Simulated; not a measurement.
**C₄H₈Si: a spread of methods and bases**

How do the results and run time of C₄H₈Si respond when the settings are drawn wide?

Program: an electronic-structure code, Gaussian basis. Level of theory: the settings change from run to run. These are calculated values, not measurements.

### 1 The relaxed structure

The structure was relaxed beforehand with PBE0-D4 in a triple-zeta def2 set.

SMILES `CC#CC[SiH3]`, 13 atoms, charge 0, spin multiplicity 1.

Atoms are counted from 1 here; the program's logs count them from 0.

Bond lengths: C1–C2 1.451 Å, C1–H6 1.093 Å, C1–H7 1.093 Å, C1–H8 1.093 Å, C2–C3 1.203 Å, C3–C4 1.447 Å, C4–Si5 1.890 Å, C4–H9 1.095 Å, C4–H10 1.095 Å, Si5–H11 1.485 Å, Si5–H12 1.485 Å, Si5–H13 1.489 Å. Angles: C2–C1–H6 111.0°, C2–C1–H7 111.0°, C2–C1–H8 111.2°, H6–C1–H7 107.8°, H6–C1–H8 107.8°, H7–C1–H8 107.8°, C1–C2–C3 179.3°, C2–C3–C4 177.2°, C3–C4–Si5 110.5°, C3–C4–H9 111.0°, C3–C4–H10 111.0°, Si5–C4–H9 108.7°, Si5–C4–H10 108.7°, H9–C4–H10 106.8°, C4–Si5–H11 109.8°, C4–Si5–H12 109.8°, C4–Si5–H13 109.7°, H11–Si5–H12 109.4° and more.

### 2 HSE06/ANO-RCC-VTZP

Set apart from the defaults: finite nuclei, the search for lower states set to light.

in.yaml reads:

```yaml
crystal:
  periodic: [false, false, false]
  atoms:
    - {symbol: C, position_ang: [-2.698696, 0.332093, 0.587157]}
    - {symbol: C, position_ang: [-1.259764, 0.432572, 0.432843]}
    - {symbol: C, position_ang: [-0.066503, 0.529255, 0.312484]}
    - {symbol: C, position_ang: [1.368745, 0.584220, 0.132919]}
    - {symbol: Si, position_ang: [1.975873, -0.933428, -0.816028]}
    - {symbol: H, position_ang: [-3.201571, 1.196557, 0.146122]}
    - {symbol: H, position_ang: [-2.977243, 0.287113, 1.643126]}
    - {symbol: H, position_ang: [-3.087308, -0.565879, 0.099948]}
    - {symbol: H, position_ang: [1.660692, 1.483970, -0.419165]}
    - {symbol: H, position_ang: [1.883554, 0.623925, 1.098827]}
    - {symbol: H, position_ang: [1.331130, -0.981389, -2.152633]}
    - {symbol: H, position_ang: [1.638920, -2.166371, -0.060500]}
    - {symbol: H, position_ang: [3.452570, -0.857540, -0.990298]}
basis:
  gaussian: {orbitals: ANO-RCC-VTZP, nuclear_model: gaussian}
hamiltonian: {xc: {name: HSE06}}
scf: {lower_state_search: light}
```

Run with:

```console
> dft run in.yaml --threads 4 --pin off --events-out ev --progress --plain --max-ram 10444MiB
```

Standard output:

```text
Functional definition: HSE06
  name "HSE06"
  cite "Heyd, Scuseria & Ernzerhof, J. Chem. Phys. 118, 8207 (2003) doi:10.1063/1.1564060"
  cite "Krukau, Vydrov, Izmaylov & Scuseria, J. Chem. Phys. 125, 224106 (2006) doi:10.1063/1.2404663"
  cite "Heyd & Scuseria, J. Chem. Phys. 120, 7274 (2004) doi:10.1063/1.1668634"
  cite "Ernzerhof & Perdew, J. Chem. Phys. 109, 3313 (1998) doi:10.1063/1.476928"
  cite "Perdew, Burke & Ernzerhof, Phys. Rev. Lett. 77, 3865 (1996) doi:10.1103/PhysRevLett.77.3865"
  parent pbe
  parameter a = 0.25
  parameter omega = 0.11/bohr
  # The whole range is PBE's own exchange, as in plane waves. The composition of these papers is wPBEh.
  exchange = pbe_x - a*pbe_x_sr(omega) + a*exact_x_sr(omega)
  correlation = pbe_c
1715 factors; their error is unknown
150 factors; integrals over basis functions are off by at most 1.6e-6 eV
mean field evaluation 1: about -12156.5863 eV, gradient 6.1e1 eV
mean field evaluation 2: about -12153.8932 eV, gradient 6.5e1 eV
mean field evaluation 4: about -12165.3848 eV, gradient 5.6e0 eV
mean field evaluation 8: about -12165.5144 eV, gradient 2.4e-1 eV
mean field evaluation 16: about -12165.5145 eV, gradient 5.2e-5 eV
mean field -12165.51448203 eV, -447.0744111328 hartree, gradient 5.2e-5 eV, S^2 0.000000; 0 other end points of the search recorded, 0 dependent functions left out
reference -12165.51454251 eV, -447.0744133553 hartree; 23, 23 occupied and 243, 243 virtual orbitals, 1715 factors
Total energy: -12165.51454251 eV, -447.0744133553 hartree
Relativity: scalar
```

Run time: 6.5 s. Hardware: 4 threads of Arm Neoverse V1, shared host; peak memory 0.76 GiB.

### 3 B97/pcseg-2

This run has charge +1, multiplicity 2.

Changes to in.yaml since step 2:

```diff
@@ -17,4 +17,5 @@
 basis:
-  gaussian: {orbitals: ANO-RCC-VTZP, nuclear_model: gaussian}
-hamiltonian: {xc: {name: HSE06}}
-scf: {lower_state_search: light}
+  gaussian: {orbitals: pcseg-2}
+total_charge: 1
+magnetization: {spin_polarized: true, initial_magnetization: 1}
+hamiltonian: {xc: {name: B97}}
```

Same command.

Standard output:

```text
Functional definition: B97
  name "B97"
  cite "Becke, J. Chem. Phys. 107, 8554 (1997) doi:10.1063/1.475007"
  parameter cx = 0.1943
  parameter cx0 = 0.8094
  parameter cx1 = 0.5073
  parameter cx2 = 0.7481
  parameter css0 = 0.1737
  parameter css1 = 2.3487
  parameter css2 = -2.4868
  parameter cos0 = 0.9454
  parameter cos1 = 0.7471
  parameter cos2 = -4.5961
  exchange = spin_sum(e_x_unif_s*poly(b97_u_x, cx0, cx1, cx2)) + cx*exact_x
  correlation = spin_sum(e_c_pw_same_spin*poly(b97_u_same, css0, css1, css2))
      + integral(e_c_pw_opposite_spin*poly(b97_u_opposite, cos0, cos1, cos2))
1339 factors; their error is unknown
mean field evaluation 1: about -12123.7900 eV, gradient 5.9e1 eV
mean field evaluation 2: about -11983.7245 eV, gradient 1.3e2 eV
mean field evaluation 4: about -12142.6789 eV, gradient 1.9e1 eV
mean field evaluation 8: about -12144.9959 eV, gradient 5.8e-1 eV
mean field evaluation 16: about -12144.9894 eV, gradient 2.4e-3 eV
mean field evaluation 32: about -12144.9894 eV, gradient 7.7e-6 eV
mean field -12144.98936053 eV, -446.3201268301 hartree, gradient 7.7e-6 eV, S^2 0.752516; 2 other end points of the search recorded, 0 dependent functions left out
reference -12144.98940011 eV, -446.3201282847 hartree; 23, 22 occupied and 243, 244 virtual orbitals, 1339 factors
Total energy: -12144.98940011 eV, -446.3201282847 hartree
```

Wall time 18 s (4 threads of Arm Neoverse V1, shared host); peak memory 0.97 GiB.

⟨S²⟩ 0.753.

### 4 PBE/def2-mTZVPP

Set apart from the defaults: coordinates scaled by 1.05, D3(BJ) dispersion, high accuracy.

in.yaml reads:

```yaml
crystal:
  periodic: [false, false, false]
  atoms:
    - {symbol: C, position_ang: [-2.833631, 0.348698, 0.616515]}
    - {symbol: C, position_ang: [-1.322753, 0.454201, 0.454486]}
    - {symbol: C, position_ang: [-0.069828, 0.555718, 0.328108]}
    - {symbol: C, position_ang: [1.437183, 0.613431, 0.139565]}
    - {symbol: Si, position_ang: [2.074667, -0.980100, -0.856830]}
    - {symbol: H, position_ang: [-3.361649, 1.256385, 0.153428]}
    - {symbol: H, position_ang: [-3.126106, 0.301468, 1.725282]}
    - {symbol: H, position_ang: [-3.241673, -0.594173, 0.104946]}
    - {symbol: H, position_ang: [1.743727, 1.558169, -0.440123]}
    - {symbol: H, position_ang: [1.977732, 0.655122, 1.153769]}
    - {symbol: H, position_ang: [1.397687, -1.030458, -2.260265]}
    - {symbol: H, position_ang: [1.720866, -2.274689, -0.063525]}
    - {symbol: H, position_ang: [3.625199, -0.900417, -1.039813]}
basis:
  gaussian: {orbitals: def2-mTZVPP}
hamiltonian: {xc: {name: PBE}, dispersion: d3bj}
accuracy: high
```

Same command.

Standard output:

```text
Functional definition: PBE
  name "PBE"
  cite "Perdew, Burke & Ernzerhof, Phys. Rev. Lett. 77, 3865 (1996) doi:10.1103/PhysRevLett.77.3865"
  parent pbe
  parameter kappa = 0.804
  parameter beta = 0.06672455060314922
  exchange = pbe_x(kappa = kappa, mu = beta*pi^2/3)
  correlation = pbe_c(beta = beta)
3119 factors; integrals over basis functions are off by at most 2.2e-8 eV
mean field evaluation 1: about -12133.6064 eV, gradient 6.6e1 eV
mean field evaluation 2: about -12116.9189 eV, gradient 9.7e1 eV
mean field evaluation 4: about -12144.6683 eV, gradient 1.4e1 eV
mean field evaluation 8: about -12145.1623 eV, gradient 1.6e-1 eV
mean field evaluation 16: about -12145.1624 eV, gradient 9.2e-6 eV
mean field -12145.16238311 eV, -446.3264852927 hartree, gradient 5.9e-8 eV, S^2 0.000000; 0 other end points of the search recorded, 0 dependent functions left out
reference -12145.16238793 eV, -446.3264854699 hartree; 23, 23 occupied and 120, 120 virtual orbitals, 3119 factors
Total energy: -12145.40709996 eV, -446.3354784708 hartree
```

Run time: 3.8 s. Hardware: 4 threads of Arm Neoverse V1, shared host; peak memory 0.5 GiB.

### 5 B3LYP/aug-pcseg-2

Set apart from the defaults: unrestricted orbitals, coordinates scaled by 1.12, D3(BJ) with three-body dispersion, high accuracy.

in.yaml reads:

```yaml
crystal:
  periodic: [false, false, false]
  atoms:
    - {symbol: C, position_ang: [-3.022540, 0.371944, 0.657616]}
    - {symbol: C, position_ang: [-1.410936, 0.484481, 0.484785]}
    - {symbol: C, position_ang: [-0.074483, 0.592766, 0.349982]}
    - {symbol: C, position_ang: [1.532995, 0.654326, 0.148869]}
    - {symbol: Si, position_ang: [2.212978, -1.045440, -0.913952]}
    - {symbol: H, position_ang: [-3.585759, 1.340144, 0.163657]}
    - {symbol: H, position_ang: [-3.334513, 0.321566, 1.840301]}
    - {symbol: H, position_ang: [-3.457785, -0.633785, 0.111942]}
    - {symbol: H, position_ang: [1.859976, 1.662047, -0.469465]}
    - {symbol: H, position_ang: [2.109580, 0.698796, 1.230686]}
    - {symbol: H, position_ang: [1.490866, -1.099156, -2.410949]}
    - {symbol: H, position_ang: [1.835590, -2.426335, -0.067760]}
    - {symbol: H, position_ang: [3.866878, -0.960445, -1.109133]}
basis:
  gaussian: {orbitals: aug-pcseg-2}
magnetization: {spin_polarized: true, initial_magnetization: 0}
hamiltonian: {xc: {name: B3LYP}, dispersion: d3bjatm}
accuracy: high
output: {forces: true}
```

Launched as before.

Standard output:

```text
Functional definition: B3LYP
  name "B3LYP"
  cite "Stephens, Devlin, Chabalowski & Frisch, J. Phys. Chem. 98, 11623 (1994) doi:10.1021/j100096a001"
  cite "Becke, Phys. Rev. A 38, 3098 (1988) doi:10.1103/PhysRevA.38.3098"
  cite "Lee, Yang & Parr, Phys. Rev. B 37, 785 (1988) doi:10.1103/PhysRevB.37.785"
  cite "Vosko, Wilk & Nusair, Can. J. Phys. 58, 1200 (1980) doi:10.1139/p80-159"
  parameter a0 = 0.2
  parameter ax = 0.72
  parameter ac = 0.81
  exchange = (1 - a0 - ax)*slater_x + ax*b88_x + a0*exact_x
  correlation = (1 - ac)*vwn_rpa_c + ac*lyp_c
6339 factors; integrals over basis functions are off by at most 3.9e-9 eV
mean field evaluation 1: about -12145.1498 eV, gradient 3.9e1 eV
mean field evaluation 2: about -12138.3360 eV, gradient 5.0e1 eV
mean field evaluation 4: about -12153.1871 eV, gradient 7.3e0 eV
mean field evaluation 8: about -12153.5766 eV, gradient 1.6e-1 eV
mean field evaluation 16: about -12153.5767 eV, gradient 1.8e-5 eV
mean field -12153.57672942 eV, -446.6357068161 hartree, gradient 9.5e-8 eV, S^2 0.000000; 0 other end points of the search recorded, 0 dependent functions left out
the calculation of the forces begins
reference -12153.57679918 eV, -446.6357093795 hartree; 23, 23 occupied and 395, 395 virtual orbitals, 6339 factors
Total energy: -12153.99448923 eV, -446.6510592058 hartree
Atom 0 at    -3.022540     0.371944     0.657616 Å, force     0.068087     0.037911     0.013879 eV/Å
Atom 1 at    -1.410936     0.484481     0.484785 Å, force     6.133628     0.474493    -0.631773 eV/Å
Atom 2 at    -0.074483     0.592766     0.349982 Å, force    -6.071969    -0.573366     0.566158 eV/Å
Atom 3 at     1.532995     0.654326     0.148869 Å, force    -0.502452     0.580643     0.402774 eV/Å
Atom 4 at     2.212978    -1.045440    -0.913952 Å, force    -0.163224     0.057310     0.056504 eV/Å
Atom 5 at    -3.585759     1.340144     0.163657 Å, force     1.607290    -2.456456     1.238253 eV/Å
Atom 6 at    -3.334513     0.321566     1.840301 Å, force     0.967160     0.138254    -3.032465 eV/Å
Atom 7 at    -3.457785    -0.633785     0.111942 Å, force     1.291140     2.573454     1.369456 eV/Å
Atom 8 at     1.859976     1.662047    -0.469465 Å, force    -0.996621    -2.558675     1.550951 eV/Å
Atom 9 at     2.109580     0.698796     1.230686 Å, force    -1.620875    -0.149588    -2.701079 eV/Å
Atom 10 at     1.490866    -1.099156    -2.410949 Å, force     0.942025     0.096916     1.983457 eV/Å
Atom 11 at     1.835590    -2.426335    -0.067760 Å, force     0.488948     1.841227    -1.096240 eV/Å
Atom 12 at     3.866878    -0.960445    -1.109133 Å, force    -2.143136    -0.062122     0.280125 eV/Å
Dipole moment:    -0.055598     0.033269     0.027065 e Å
```

Wall time 1.8 min (4 threads of Arm Neoverse V1, shared host); peak memory 5.5 GiB.

Largest force 6.184 eV/Å, dipole 0.34 D, ⟨S²⟩ 0.000.

### 6 PBEsol/cc-pVDZ

Options: density fitting with cc-pVTZ-jkfit.

in.yaml reads:

```yaml
crystal:
  periodic: [false, false, false]
  atoms:
    - {symbol: C, position_ang: [-2.698696, 0.332093, 0.587157]}
    - {symbol: C, position_ang: [-1.259764, 0.432572, 0.432843]}
    - {symbol: C, position_ang: [-0.066503, 0.529255, 0.312484]}
    - {symbol: C, position_ang: [1.368745, 0.584220, 0.132919]}
    - {symbol: Si, position_ang: [1.975873, -0.933428, -0.816028]}
    - {symbol: H, position_ang: [-3.201571, 1.196557, 0.146122]}
    - {symbol: H, position_ang: [-2.977243, 0.287113, 1.643126]}
    - {symbol: H, position_ang: [-3.087308, -0.565879, 0.099948]}
    - {symbol: H, position_ang: [1.660692, 1.483970, -0.419165]}
    - {symbol: H, position_ang: [1.883554, 0.623925, 1.098827]}
    - {symbol: H, position_ang: [1.331130, -0.981389, -2.152633]}
    - {symbol: H, position_ang: [1.638920, -2.166371, -0.060500]}
    - {symbol: H, position_ang: [3.452570, -0.857540, -0.990298]}
basis:
  gaussian: {orbitals: cc-pVDZ, fitting: {mean_field: cc-pVTZ-jkfit}}
hamiltonian: {xc: {name: PBEsol}}
output: {forces: true}
```

The command is unchanged.

Standard output:

```text
Functional definition: PBEsol
  name "PBEsol"
  cite "Perdew et al., Phys. Rev. Lett. 100, 136406 (2008) doi:10.1103/PhysRevLett.100.136406"
  cite "Perdew, Burke & Ernzerhof, Phys. Rev. Lett. 77, 3865 (1996) doi:10.1103/PhysRevLett.77.3865"
  parent pbesol
  exchange = pbesol_x
  correlation = pbesol_c
677 factors; integrals over basis functions are off by at most 4.3e-2 eV
mean field evaluation 1: about -12100.2563 eV, gradient 6.1e1 eV
mean field evaluation 2: about -12091.8383 eV, gradient 8.0e1 eV
mean field evaluation 4: about -12110.4477 eV, gradient 7.6e0 eV
mean field evaluation 8: about -12110.5908 eV, gradient 9.3e-2 eV
mean field evaluation 16: about -12110.5909 eV, gradient 3.5e-5 eV
mean field -12110.59086473 eV, -445.0560054255 hartree, gradient 3.5e-5 eV, S^2 0.000000; 0 other end points of the search recorded, 0 dependent functions left out
the calculation of the forces begins
reference -12110.59090908 eV, -445.0560070552 hartree; 23, 23 occupied and 91, 91 virtual orbitals, 677 factors
Total energy: -12110.59090908 eV, -445.0560070552 hartree
Atom 0 at    -2.698696     0.332093     0.587157 Å, force     0.588617     0.046524    -0.060101 eV/Å
Atom 1 at    -1.259764     0.432572     0.432843 Å, force    -2.310744    -0.199503     0.226009 eV/Å
Atom 2 at    -0.066503     0.529255     0.312484 Å, force     2.262139     0.174981    -0.232881 eV/Å
Atom 3 at     1.368745     0.584220     0.132919 Å, force    -0.436811    -0.195966    -0.046892 eV/Å
Atom 4 at     1.975873    -0.933428    -0.816028 Å, force     0.002962     0.084723     0.047621 eV/Å
Atom 5 at    -3.201571     1.196557     0.146122 Å, force    -0.326073     0.485535    -0.245089 eV/Å
Atom 6 at    -2.977243     0.287113     1.643126 Å, force    -0.199252    -0.028658     0.601257 eV/Å
Atom 7 at    -3.087308    -0.565879     0.099948 Å, force    -0.260274    -0.509936    -0.270742 eV/Å
Atom 8 at     1.660692     1.483970    -0.419165 Å, force     0.205679     0.500693    -0.317079 eV/Å
Atom 9 at     1.883554     0.623925     1.098827 Å, force     0.330466     0.019132     0.532848 eV/Å
Atom 10 at     1.331130    -0.981389    -2.152633 Å, force    -0.201756    -0.013550    -0.405445 eV/Å
Atom 11 at     1.638920    -2.166371    -0.060500 Å, force    -0.108085    -0.374252     0.231324 eV/Å
Atom 12 at     3.452570    -0.857540    -0.990298 Å, force     0.453132     0.010277    -0.060830 eV/Å
Dipole moment:    -0.084693     0.081982     0.058982 e Å
```

Run time: 0.9 s. Hardware: 4 threads of Arm Neoverse V1, shared host.

Largest force 2.330 eV/Å, dipole 0.63 D.

### 7 BHLYP/6-31G

Set apart from the defaults: charge +1, multiplicity 2, a grid of angular degree 23, D4 dispersion.

Changes to in.yaml since step 6:

```diff
@@ -17,4 +17,5 @@
 basis:
-  gaussian: {orbitals: cc-pVDZ, fitting: {mean_field: cc-pVTZ-jkfit}}
-hamiltonian: {xc: {name: PBEsol}}
-output: {forces: true}
+  gaussian: {orbitals: 6-31G, final_grid: {core_spheres: 8, valence_spheres: 7, degree: 23}}
+total_charge: 1
+magnetization: {spin_polarized: true, initial_magnetization: 1}
+hamiltonian: {xc: {name: BHLYP}, dispersion: d4}
```

Launched as before.

Standard output:

```text
Functional definition: BHLYP
  name "BHLYP"
  cite "Becke, J. Chem. Phys. 98, 1372 (1993) doi:10.1063/1.464304"
  cite "Becke, Phys. Rev. A 38, 3098 (1988) doi:10.1103/PhysRevA.38.3098"
  cite "Lee, Yang & Parr, Phys. Rev. B 37, 785 (1988) doi:10.1103/PhysRevB.37.785"
  parameter a = 0.5
  exchange = (1 - a)*b88_x + a*exact_x
  correlation = lyp_c
904 factors; integrals over basis functions are off by at most 1.8e-4 eV
mean field evaluation 1: about -12131.6563 eV, gradient 3.4e1 eV
mean field evaluation 2: about -12133.6210 eV, gradient 3.1e1 eV
mean field evaluation 4: about -12139.8590 eV, gradient 2.4e0 eV
mean field evaluation 8: about -12139.9175 eV, gradient 2.0e-1 eV
mean field evaluation 16: about -12139.9184 eV, gradient 3.9e-4 eV
mean field evaluation 32: about -12139.7162 eV, gradient 1.7e0 eV
mean field -12139.91840621 eV, -446.1337726959 hartree, gradient 2.0e-5 eV, S^2 0.752889; 2 other end points of the search recorded, 0 dependent functions left out
reference -12139.91857613 eV, -446.1337789406 hartree; 23, 22 occupied and 42, 43 virtual orbitals, 904 factors
Total energy: -12140.16918886 eV, -446.1429887882 hartree
```

It took 1.2 s on 4 threads of Arm Neoverse V1, shared host.

⟨S²⟩ 0.753.

### 8 r2SCAN/def2-TZVPP

Set apart from the defaults: atoms shaken by 0.08 Å, a grid of angular degree 23.

in.yaml reads:

```yaml
crystal:
  periodic: [false, false, false]
  atoms:
    - {symbol: C, position_ang: [-2.754075, 0.453537, 0.489796]}
    - {symbol: C, position_ang: [-1.274850, 0.358299, 0.351516]}
    - {symbol: C, position_ang: [-0.088544, 0.451737, 0.217282]}
    - {symbol: C, position_ang: [1.378504, 0.540279, 0.039240]}
    - {symbol: Si, position_ang: [1.847694, -0.873138, -0.790556]}
    - {symbol: H, position_ang: [-3.232932, 1.173402, 0.252819]}
    - {symbol: H, position_ang: [-2.954644, 0.350255, 1.769953]}
    - {symbol: H, position_ang: [-3.014563, -0.535715, 0.184868]}
    - {symbol: H, position_ang: [1.706238, 1.538830, -0.343569]}
    - {symbol: H, position_ang: [1.819456, 0.530959, 1.271639]}
    - {symbol: H, position_ang: [1.283963, -0.973931, -2.169618]}
    - {symbol: H, position_ang: [1.644035, -2.253291, 0.046540]}
    - {symbol: H, position_ang: [3.495896, -0.841593, -0.986145]}
basis:
  gaussian: {orbitals: def2-TZVPP, final_grid: {core_spheres: 8, valence_spheres: 7, degree: 23}}
hamiltonian: {xc: {name: r2SCAN}}
output: {forces: true}
```

Same command.

Standard output:

```text
Functional definition: r2SCAN
  name "r2SCAN"
  cite "Furness, Kaplan, Ning, Perdew & Sun, J. Phys. Chem. Lett. 11, 8208 (2020) doi:10.1021/acs.jpclett.0c02405"
  cite "Furness, Kaplan, Ning, Perdew & Sun, J. Phys. Chem. Lett. 11, 9248 (2020) doi:10.1021/acs.jpclett.0c03077"
  parent r2scan
  parameter k0 = 0.174
  parameter k1 = 0.065
  parameter a1 = 4.9479
  exchange = r2scan_x(k0 = k0, k1 = k1, a1 = a1)
  correlation = r2scan_c
1480 factors; their error is unknown
mean field evaluation 1: about -12137.5145 eV, gradient 7.0e1 eV
mean field evaluation 2: about -12129.0833 eV, gradient 8.5e1 eV
mean field evaluation 4: about -12149.5656 eV, gradient 8.9e0 eV
mean field evaluation 8: about -12149.7610 eV, gradient 2.2e-1 eV
mean field evaluation 16: about -12149.7175 eV, gradient 1.3e-2 eV
mean field -12149.71750964 eV, -446.4938831048 hartree, gradient 3.9e-5 eV, S^2 0.000000; 0 other end points of the search recorded, 0 dependent functions left out
the calculation of the forces begins
reference -12149.71752272 eV, -446.4938835855 hartree; 23, 23 occupied and 255, 255 virtual orbitals, 1480 factors
Total energy: -12149.71752272 eV, -446.4938835855 hartree
Atom 0 at    -2.754075     0.453537     0.489796 Å, force     7.632725   -10.643063     7.974160 eV/Å
Atom 1 at    -1.274850     0.358299     0.351516 Å, force    -2.076494     1.507872    -0.072104 eV/Å
Atom 2 at    -0.088544     0.451737     0.217282 Å, force     1.721830     0.568841    -0.307186 eV/Å
Atom 3 at     1.378504     0.540279     0.039240 Å, force    -1.326421     3.758641     5.917323 eV/Å
Atom 4 at     1.847694    -0.873138    -0.790556 Å, force     3.998974    -5.156060    -1.724644 eV/Å
Atom 5 at    -3.232932     1.173402     0.252819 Å, force    -5.708961     9.147637    -3.810452 eV/Å
Atom 6 at    -2.954644     0.350255     1.769953 Å, force     0.456813     0.367282    -3.386695 eV/Å
Atom 7 at    -3.014563    -0.535715     0.184868 Å, force    -1.397260    -0.326076    -0.638920 eV/Å
Atom 8 at     1.706238     1.538830    -0.343569 Å, force    -0.311210    -0.830609     0.103036 eV/Å
Atom 9 at     1.819456     0.530959     1.271639 Å, force    -0.855983    -0.062403    -3.525694 eV/Å
Atom 10 at     1.283963    -0.973931    -2.169618 Å, force    -0.117069    -0.002212     0.270855 eV/Å
Atom 11 at     1.644035    -2.253291     0.046540 Å, force    -0.078098     1.694287    -0.952635 eV/Å
Atom 12 at     3.495896    -0.841593    -0.986145 Å, force    -1.938846    -0.024137     0.152956 eV/Å
Dipole moment:    -0.300339     0.251443     0.128244 e Å
```

Wall time 2.9 s (4 threads of Arm Neoverse V1, shared host); peak memory 0.35 GiB.

Largest force 15.334 eV/Å, dipole 1.98 D.

[end of part 1 of 2]
